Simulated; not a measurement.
**The series with 49 electrons, In to Es⁵⁰⁺**

One table from this session's results is given with a row withheld; the runs are named, their logs left out.

Method: scalar-relativistic Kohn-Sham, PBE, spin-polarised, spherical densities, point nucleus; open shells are filled with parallel spins first. Code: a radial shooting solver on a logarithmic mesh, Libxc functionals.

### Starting point

| Item | Value |
| --- | --- |
| electrons | 49 |
| ions | In, Xe⁵⁺, Pr¹⁰⁺, Gd¹⁵⁺, Tm²⁰⁺, W²⁵⁺, Au³⁰⁺, Po³⁵⁺, Ac⁴⁰⁺, Pu⁴⁵⁺, Es⁵⁰⁺ |
| configuration | [Kr] 4d10 5s2 5p1 |

Outer shells as boxes (Hund's rule):

[Kr] 4d10 5s2 5p1
```
[Kr] core
4d [↑↓][↑↓][↑↓][↑↓][↑↓]
5s [↑↓]
5p [↑ ][  ][  ]
```

Set-up of the first run:

The run's settings:

```text
Z 49
configuration [Kr] 4d10 5s2 5p1
relativity scalar-relativistic
functional pbe,pbe
spin polarised
nucleus point
c 137.035999084
```

Steps of the session up to this table: In; Xe⁵⁺; Pr¹⁰⁺; Gd¹⁵⁺; Tm²⁰⁺; W²⁵⁺; Au³⁰⁺; Po³⁵⁺; Ac⁴⁰⁺; Pu⁴⁵⁺; Es⁵⁰⁺.

One table of the session follows, with a row left open; its other results are not shown here.

| ion | E (hartree) | ε(4d down) (eV) | ε(5s up) (eV) | ε(5s down) (eV) | ε(5p up) (eV) |
| --- | --- | --- | --- | --- | --- |
| In | -5881.64187 | -18.530 | -8.444 | -7.867 | -2.778 |
| Xe⁵⁺ | -7441.36832 | -119.73 | -74.309 | -73.118 | -59.738 |
| Pr¹⁰⁺ | -9211.5300 | -273.23 | -176.09 | -174.51 | -152.24 |
| Gd¹⁵⁺ | -11198.1452 | -473.27 | -310.36 | -308.43 | -275.90 |
| Tm²⁰⁺ | -13409.0019 | -718.32 | -476.76 | -474.50 | -429.72 |
| W²⁵⁺ | -15853.5850 | -1007.8 | -675.73 | -673.16 | -613.49 |
| Au³⁰⁺ | ? | ? | ? | ? | ? |
| Po³⁵⁺ | -21492.1263 | -1719.5 | -1175.6 | -1172.4 | -1071.5 |
| Ac⁴⁰⁺ | -24716.9132 | -2141.8 | -1479.6 | -1476.1 | -1346.5 |
| Pu⁴⁵⁺ | -28238.8015 | -2608.8 | -1822.4 | -1818.7 | -1652.7 |
| Es⁵⁰⁺ | -32084.6133 | -3120.5 | -2207.0 | -2203.0 | -1990.9 |

**Question.** Estimate the row for Au³⁰⁺.

As computed: E (hartree): -18543.3392; ε(4d down) (eV): -1341.5; ε(5s up) (eV): -908.24; ε(5s down) (eV): -905.36; ε(5p up) (eV): -827.32. In the column «E (hartree)» it lies between Po³⁵⁺ (-21492.1263) and W²⁵⁺ (-15853.5850).

In words: From In to Es⁵⁰⁺ the 5p up level deepens by a factor 717 and shrinks by a factor 7.30. The order of these tabulated levels, which need not hold every outer shell, does not change along the series. The configuration is held, so it need not be the ground state of every ion.

Timing: 11 timed runs behind this took 0.22 to 0.24 s of wall time each (median 0.23 s), on one thread (processor not recorded).
